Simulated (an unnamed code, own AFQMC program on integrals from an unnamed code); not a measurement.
# Se+ (doublet): AFQMC on the coupled-cluster ladder, cc-pVDZ

How near does AFQMC come to the top of the ladder for Se+ (doublet)?

The runs use the unnamed code, Gaussian basis, and an in-house AFQMC program on its integrals; all values are calculated; cc-pVDZ, frozen cores.

The runs, in order: Full CI; PBE (unrestricted); r2SCAN (unrestricted); PBE0 (unrestricted); B3LYP (unrestricted); wB97M-V (unrestricted); B2PLYP (unrestricted); CCSD(T) on UHF; Full CI; CCSDT(Q) on UHF; CCSDTQ on UHF; CCSD(T) on UHF; CCSD(T) on UHF; PBE (unrestricted); r2SCAN (unrestricted); PBE0 (unrestricted); B3LYP (unrestricted); wB97M-V (unrestricted); B2PLYP (unrestricted); Phaseless AFQMC, CISD trial on UHF; Phaseless AFQMC, single-determinant trial on UHF; Free-projection AFQMC, CISD trial on UHF; CCSD(T) on ROHF; Full CI in the symmetry of the determinant; Full CI; CCSDT(Q) on ROHF; CCSDTQ on ROHF; Phaseless AFQMC, single-determinant trial on ROHF.

4 further runs of the same task are left out: 4 that didn't finish.

## (1) The atom

A free atom, in its lowest state of this spin that the program finds. No spin-orbit coupling is included. The filled d shell of Se may be among the frozen orbitals whatever the setting's name suggests; the logs give the count.

1 atom, charge 1, spin multiplicity 2.

## (2) Full CI

Contents of in.yaml:

```yaml
crystal:
  periodic: [false, false, false]
  atoms:
    - {symbol: Se, position_ang: [0.000000, 0.000000, 0.000000]}
basis:
  gaussian: {orbitals: cc-pVDZ}
total_charge: 1
magnetization: {spin_polarized: false, initial_magnetization: 1}
correlation: {method: fci, electrons: outside_noble_gas}
```

On the command line:

```bash
$ dft run in.yaml --threads 1 --pin off --events-out ev --progress --plain --max-ram 16896MiB --backend cuda --devices 0, --max-vram 18GiB
```

Log, cut to the lines that bear on the results:

```text
Functional definition: HF
  name "HF"
  cite "Fock, Z. Phys. 61, 126 (1930) doi:10.1007/BF01340294"
  parent pbe
[...]
243 factors; integrals over basis functions are off by at most 4.8e-8 eV
[...]
mean field -65290.36031274 eV, -2399.3764860975 hartree, gradient 7.8e-7 eV, S^2 0.750000; 7 other end points of the search recorded, 0 dependent functions left out
[...]
unrestricted determinant -65292.17312153 eV, -2399.4431055916 hartree, S^2 1.7760
14 core orbitals not correlated: weight in the atoms' cores, before any rotation towards them, 1.000 or more for the frozen orbitals, at most 0.000 for the correlated occupied ones
reference -65290.36031274 eV, -2399.3764860975 hartree; 3, 2 occupied and 10, 11 virtual orbitals, 243 factors
state -65293.20800225 eV, -2399.4811367568 hartree
Total energy: -65293.20800225 eV, -2399.4811367568 hartree
```

It took 7.5 s on 1 × NVIDIA H100 80GB HBM3 with 1 thread of AMD EPYC 7R13 (Zen 3), shared host.

From the report: 2,820 determinants, symmetry Au.

## (3) PBE (unrestricted)

Contents of in.yaml:

```yaml
crystal:
  periodic: [false, false, false]
  atoms:
    - {symbol: Se, position_ang: [0.000000, 0.000000, 0.000000]}
basis:
  gaussian: {orbitals: cc-pVDZ}
total_charge: 1
magnetization: {spin_polarized: true, initial_magnetization: 1}
hamiltonian: {xc: {name: PBE}}
output: {orbitals: {seedname: orbitals}}
```

On the command line:

```bash
$ dft run in.yaml --threads 1 --pin off --events-out ev --progress --plain --max-ram 5632MiB --backend cpu
```

Log, cut to the lines that bear on the results:

```text
Functional definition: PBE
  name "PBE"
  cite "Perdew, Burke & Ernzerhof, Phys. Rev. Lett. 77, 3865 (1996) doi:10.1103/PhysRevLett.77.3865"
  parent pbe
[...]
193 factors; integrals over basis functions are off by at most 1.7e-5 eV
[...]
mean field -65326.69485579 eV, -2400.7117559260 hartree, gradient 1.3e-5 eV, S^2 1.755443; 9 other end points of the search recorded, 0 dependent functions left out
reference -65326.69487665 eV, -2400.7117566926 hartree; 17, 16 occupied and 10, 11 virtual orbitals, 193 factors
Total energy: -65326.69487665 eV, -2400.7117566926 hartree
```

It took 1.2 s on 1 thread of AMD EPYC 7R13 (Zen 3), shared host.

From the report: ⟨S²⟩ of the determinant 1.755 (pure doublet: 0.75). The determinant is far from a pure spin state, so its energy mixes those of several spin states (harmless only where they are near-degenerate, as at dissociation).

## (4) r2SCAN (unrestricted)

Changes to in.yaml since step 3:

```diff
@@ -8,3 +8,2 @@
 magnetization: {spin_polarized: true, initial_magnetization: 1}
-hamiltonian: {xc: {name: PBE}}
-output: {orbitals: {seedname: orbitals}}
+hamiltonian: {xc: {name: r2SCAN}}
```

Launched as before.

Log, cut to the lines that bear on the results:

```text
Functional definition: r2SCAN
  name "r2SCAN"
  cite "Furness, Kaplan, Ning, Perdew & Sun, J. Phys. Chem. Lett. 11, 8208 (2020) doi:10.1021/acs.jpclett.0c02405"
  cite "Furness, Kaplan, Ning, Perdew & Sun, J. Phys. Chem. Lett. 11, 9248 (2020) doi:10.1021/acs.jpclett.0c03077"
  parent r2scan
[...]
193 factors; integrals over basis functions are off by at most 1.7e-5 eV
[...]
mean field -65336.18407898 eV, -2401.0604784462 hartree, gradient 3.8e-5 eV, S^2 1.761956; 6 other end points of the search recorded, 0 dependent functions left out
reference -65336.18408506 eV, -2401.0604786699 hartree; 17, 16 occupied and 10, 11 virtual orbitals, 193 factors
Total energy: -65336.18408506 eV, -2401.0604786699 hartree
```

It took 2.7 s on 1 thread of AMD EPYC 7R13 (Zen 3), shared host.

From the report: ⟨S²⟩ of the determinant 1.762 (pure doublet: 0.75). The determinant is far from a pure spin state, so its energy mixes those of several spin states (harmless only where they are near-degenerate, as at dissociation).

## (5) PBE0 (unrestricted)

Changes to in.yaml since step 4:

```diff
@@ -8,2 +8,3 @@
 magnetization: {spin_polarized: true, initial_magnetization: 1}
-hamiltonian: {xc: {name: r2SCAN}}
+hamiltonian: {xc: {name: PBE0}}
+output: {orbitals: {seedname: orbitals}}
```

Same command.

Log, cut to the lines that bear on the results:

```text
Functional definition: PBE0
  name "PBE0"
  cite "Adamo & Barone, J. Chem. Phys. 110, 6158 (1999) doi:10.1063/1.478522"
  cite "Perdew, Burke & Ernzerhof, Phys. Rev. Lett. 77, 3865 (1996) doi:10.1103/PhysRevLett.77.3865"
  parent pbe
[...]
193 factors; integrals over basis functions are off by at most 1.7e-5 eV
[...]
mean field -65328.84759451 eV, -2400.7908676148 hartree, gradient 1.3e-5 eV, S^2 1.758783; 5 other end points of the search recorded, 0 dependent functions left out
reference -65328.84761018 eV, -2400.7908681907 hartree; 17, 16 occupied and 10, 11 virtual orbitals, 193 factors
Total energy: -65328.84761018 eV, -2400.7908681907 hartree
```

It took 0.87 s on 1 thread of AMD EPYC 7R13 (Zen 3), shared host.

From the report: ⟨S²⟩ of the determinant 1.759 (pure doublet: 0.75). The determinant is far from a pure spin state, so its energy mixes those of several spin states (harmless only where they are near-degenerate, as at dissociation).

## (6) B3LYP (unrestricted)

Changes to in.yaml since step 5:

```diff
@@ -8,3 +8,2 @@
 magnetization: {spin_polarized: true, initial_magnetization: 1}
-hamiltonian: {xc: {name: PBE0}}
-output: {orbitals: {seedname: orbitals}}
+hamiltonian: {xc: {name: B3LYP}}
```

Same command.

Log, cut to the lines that bear on the results:

```text
Functional definition: B3LYP
  name "B3LYP"
  cite "Stephens, Devlin, Chabalowski & Frisch, J. Phys. Chem. 98, 11623 (1994) doi:10.1021/j100096a001"
  cite "Becke, Phys. Rev. A 38, 3098 (1988) doi:10.1103/PhysRevA.38.3098"
  cite "Lee, Yang & Parr, Phys. Rev. B 37, 785 (1988) doi:10.1103/PhysRevB.37.785"
  cite "Vosko, Wilk & Nusair, Can. J. Phys. 58, 1200 (1980) doi:10.1139/p80-159"
[...]
193 factors; integrals over basis functions are off by at most 1.7e-5 eV
[...]
mean field -65337.56021921 eV, -2401.1110506670 hartree, gradient 1.6e-5 eV, S^2 1.756116; 5 other end points of the search recorded, 0 dependent functions left out
reference -65337.56036064 eV, -2401.1110558645 hartree; 17, 16 occupied and 10, 11 virtual orbitals, 193 factors
Total energy: -65337.56036064 eV, -2401.1110558645 hartree
```

Wall time 0.9 s (1 thread of AMD EPYC 7R13 (Zen 3), shared host).

From the report: ⟨S²⟩ of the determinant 1.756 (pure doublet: 0.75). The determinant is far from a pure spin state, so its energy mixes those of several spin states (harmless only where they are near-degenerate, as at dissociation).

## (7) wB97M-V (unrestricted)

Changes to in.yaml since step 6:

```diff
@@ -8,2 +8,3 @@
 magnetization: {spin_polarized: true, initial_magnetization: 1}
-hamiltonian: {xc: {name: B3LYP}}
+hamiltonian: {xc: {name: wB97M-V}}
+output: {orbitals: {seedname: orbitals}}
```

The command is unchanged.

Log, cut to the lines that bear on the results:

```text
Functional definition: wB97M-V
  name "wB97M-V"
  cite "Mardirossian & Head-Gordon, J. Chem. Phys. 144, 214110 (2016) doi:10.1063/1.4952647"
  cite "Becke, J. Chem. Phys. 107, 8554 (1997) doi:10.1063/1.475007"
  cite "Vydrov & Van Voorhis, J. Chem. Phys. 133, 244103 (2010) doi:10.1063/1.3521275"
  # Of w^i u^j: cxij and so on, Table III.
[...]
  gx(w, u) = 1 - cx + cx01*u + cx10*w
[...]
193 factors; integrals over basis functions are off by at most 1.7e-5 eV
51 factors; integrals over basis functions are off by at most 8.3e-6 eV
[...]
mean field -65333.09153420 eV, -2400.9468295217 hartree, gradient 5.2e-6 eV, S^2 1.756260; 4 other end points of the search recorded, 0 dependent functions left out
reference -65333.09155520 eV, -2400.9468302934 hartree; 17, 16 occupied and 10, 11 virtual orbitals, 193 factors
Total energy: -65333.09155520 eV, -2400.9468302934 hartree
```

Wall time 2.4 s (1 thread of AMD EPYC 7R13 (Zen 3), shared host).

From the report: ⟨S²⟩ of the determinant 1.756 (pure doublet: 0.75). The determinant is far from a pure spin state, so its energy mixes those of several spin states (harmless only where they are near-degenerate, as at dissociation).

## (8) B2PLYP (unrestricted)

Changes to in.yaml since step 7:

```diff
@@ -8,3 +8,3 @@
 magnetization: {spin_polarized: true, initial_magnetization: 1}
-hamiltonian: {xc: {name: wB97M-V}}
-output: {orbitals: {seedname: orbitals}}
+hamiltonian: {xc: {name: B2PLYP}}
+correlation: {electrons: outside_noble_gas}
```

Launched as before.

Log, cut to the lines that bear on the results:

```text
Functional definition: B2PLYP
  name "B2PLYP"
  cite "Grimme, J. Chem. Phys. 124, 034108 (2006) doi:10.1063/1.2148954"
  cite "Becke, Phys. Rev. A 38, 3098 (1988) doi:10.1103/PhysRevA.38.3098"
  cite "Lee, Yang & Parr, Phys. Rev. B 37, 785 (1988) doi:10.1103/PhysRevB.37.785"
[...]
193 factors; integrals over basis functions are off by at most 1.7e-5 eV
[...]
mean field -65324.82564219 eV, -2400.6430635933 hartree, gradient 4.8e-6 eV, S^2 1.762191; 3 other end points of the search recorded, 0 dependent functions left out
14 core orbitals not correlated: weight in the atoms' cores, before any rotation towards them, 1.000 or more for the frozen orbitals, at most 0.000 for the correlated occupied ones
reference -65324.82573131 eV, -2400.6430668685 hartree; 3, 2 occupied and 10, 11 virtual orbitals, 193 factors
second order -1.64832063 eV of doubles, -0.00000000 eV of singles
Total energy: -65325.27077788 eV, -2400.6594220283 hartree
```

Run time: 0.66 s. Hardware: 1 thread of AMD EPYC 7R13 (Zen 3), shared host.

From the report: ⟨S²⟩ of the determinant 1.762 (pure doublet: 0.75). The determinant is far from a pure spin state, so its energy mixes those of several spin states (harmless only where they are near-degenerate, as at dissociation).

## (9) CCSD(T) on UHF

Changes to in.yaml since step 8:

```diff
@@ -8,3 +8,2 @@
 magnetization: {spin_polarized: true, initial_magnetization: 1}
-hamiltonian: {xc: {name: B2PLYP}}
-correlation: {electrons: outside_noble_gas}
+correlation: {method: ccsd_t, electrons: outside_noble_gas, hamiltonian_folder: ham}
```

On the command line:

```bash
$ dft run in.yaml --threads 1 --pin off --events-out ev --progress --plain --max-ram 16896MiB --backend cuda --devices 0, --max-vram 18GiB
```

Log, cut to the lines that bear on the results:

```text
Functional definition: HF
  name "HF"
  cite "Fock, Z. Phys. 61, 126 (1930) doi:10.1007/BF01340294"
  parent pbe
[...]
193 factors; integrals over basis functions are off by at most 1.7e-5 eV
[...]
mean field -65292.17311314 eV, -2399.4431052836 hartree, gradient 1.4e-6 eV, S^2 1.775979; 10 other end points of the search recorded, 0 dependent functions left out
determinant -65292.17311314 eV, -2399.4431052836 hartree, with singles and doubles -65294.32171824 eV, -2399.5220650646 hartree
[...]
second order -1.28741358 eV of doubles, -0.00000000 eV of singles
cycle   1  -2.15543879 eV  change   -6.8e-3 eV  update   5.4e-3
[...]
cycle   8  -2.20636060 eV  change    1.8e-6 eV  update   1.8e-7
perturbative correction -0.36732097 eV, -0.0134987968 hartree
WARN: the results are in doubt because among natural orbitals full CI differs from the method by +1.649 eV
Total energy: -65294.74679472 eV, -2399.5376863371 hartree
In doubt: among natural orbitals full CI differs from the method by +1.649 eV
```

Wall time 15 s (1 × NVIDIA H100 80GB HBM3 with 1 thread of AMD EPYC 7R13 (Zen 3), shared host).

From the report: ⟨S²⟩ of the determinant 1.776 (pure doublet: 0.75); correlation -2.5737 eV; T1 0.007; largest double amplitude 0.40. The determinant is far from a pure spin state, so its energy mixes those of several spin states (harmless only where they are near-degenerate, as at dissociation). Mind the lines of doubt at the end of the log.

This run also writes the integrals to the folder ham.

## (10) Full CI

Contents of in.yaml:

```yaml
hamiltonian:
  integrals:
    folder: ../ham
correlation: {method: fci}
```

The command is unchanged.

Log:

```text
Functional definition: HF
  name "HF"
  cite "Fock, Z. Phys. 61, 126 (1930) doi:10.1007/BF01340294"
  parent pbe
  exchange = exact_x
  correlation = 0
reference -65292.17311314 eV, -2399.4431052836 hartree; 3, 2 occupied and 10, 11 virtual orbitals, 193 factors
state -65295.22030152 eV, -2399.5550873909 hartree
Total energy: -65295.22030152 eV, -2399.5550873909 hartree
```

Run time: 7 s. Hardware: 1 × NVIDIA H100 80GB HBM3 with 1 thread of AMD EPYC 7R13 (Zen 3), shared host.

From the report: 22,308 determinants.

## (11) CCSDT(Q) on UHF

Contents of in.yaml:

```yaml
crystal:
  periodic: [false, false, false]
  atoms:
    - {symbol: Se, position_ang: [0.000000, 0.000000, 0.000000]}
basis:
  gaussian: {orbitals: cc-pVDZ}
total_charge: 1
magnetization: {spin_polarized: true, initial_magnetization: 1}
correlation: {method: ccsdt_q, electrons: outside_noble_gas}
```

Launched as before.

Log, cut to the lines that bear on the results:

```text
Functional definition: HF
  name "HF"
  cite "Fock, Z. Phys. 61, 126 (1930) doi:10.1007/BF01340294"
  parent pbe
[...]
243 factors; integrals over basis functions are off by at most 4.8e-8 eV
[...]
mean field -65292.17312153 eV, -2399.4431055916 hartree, gradient 1.4e-6 eV, S^2 1.775979; 9 other end points of the search recorded, 0 dependent functions left out
[...]
reference -65292.17312153 eV, -2399.4431055916 hartree; 3, 2 occupied and 10, 11 virtual orbitals, 243 factors
second order -1.28741562 eV of doubles, -0.00000000 eV of singles
cycle   1  -1.63177169 eV  change   -3.4e-1 eV  update   5.6e-2
[...]
cycle   6  -1.03953088 eV  change    3.2e-8 eV  update   6.7e-9
perturbative correction -0.00255655 eV, -0.0000939516 hartree
Total energy: -65293.21520896 eV, -2399.4814015985 hartree
```

It took 20 s on 1 × NVIDIA H100 80GB HBM3 with 1 thread of AMD EPYC 7R13 (Zen 3), shared host.

From the report: ⟨S²⟩ of the determinant 1.776 (pure doublet: 0.75); correlation -1.0421 eV; T1 0.010; largest double amplitude 0.49. The determinant is far from a pure spin state, so its energy mixes those of several spin states (harmless only where they are near-degenerate, as at dissociation).

## (12) CCSDTQ on UHF

Changes to in.yaml since step 11:

```diff
@@ -8,2 +8,2 @@
 magnetization: {spin_polarized: true, initial_magnetization: 1}
-correlation: {method: ccsdt_q, electrons: outside_noble_gas}
+correlation: {method: ccsdtq, electrons: outside_noble_gas}
```

The command is unchanged.

Log, cut to the lines that bear on the results:

```text
Functional definition: HF
  name "HF"
  cite "Fock, Z. Phys. 61, 126 (1930) doi:10.1007/BF01340294"
  parent pbe
[...]
243 factors; integrals over basis functions are off by at most 4.8e-8 eV
[...]
mean field -65292.17312153 eV, -2399.4431055916 hartree, gradient 1.4e-6 eV, S^2 1.775979; 9 other end points of the search recorded, 0 dependent functions left out
[...]
reference -65292.17312153 eV, -2399.4431055916 hartree; 3, 2 occupied and 10, 11 virtual orbitals, 243 factors
second order -1.28741562 eV of doubles, -0.00000000 eV of singles
cycle   1  -1.63177201 eV  change   -3.4e-1 eV  update   5.6e-2
[...]
cycle  17  -1.03913592 eV  change    5.9e-7 eV  update   2.7e-7
Total energy: -65293.21225745 eV, -2399.4812931325 hartree
```

It took 21 s on 1 × NVIDIA H100 80GB HBM3 with 1 thread of AMD EPYC 7R13 (Zen 3), shared host.

From the report: ⟨S²⟩ of the determinant 1.776 (pure doublet: 0.75); correlation -1.0391 eV; T1 0.010; largest double amplitude 0.49. The determinant is far from a pure spin state, so its energy mixes those of several spin states (harmless only where they are near-degenerate, as at dissociation).

[end of part 1 of 3]
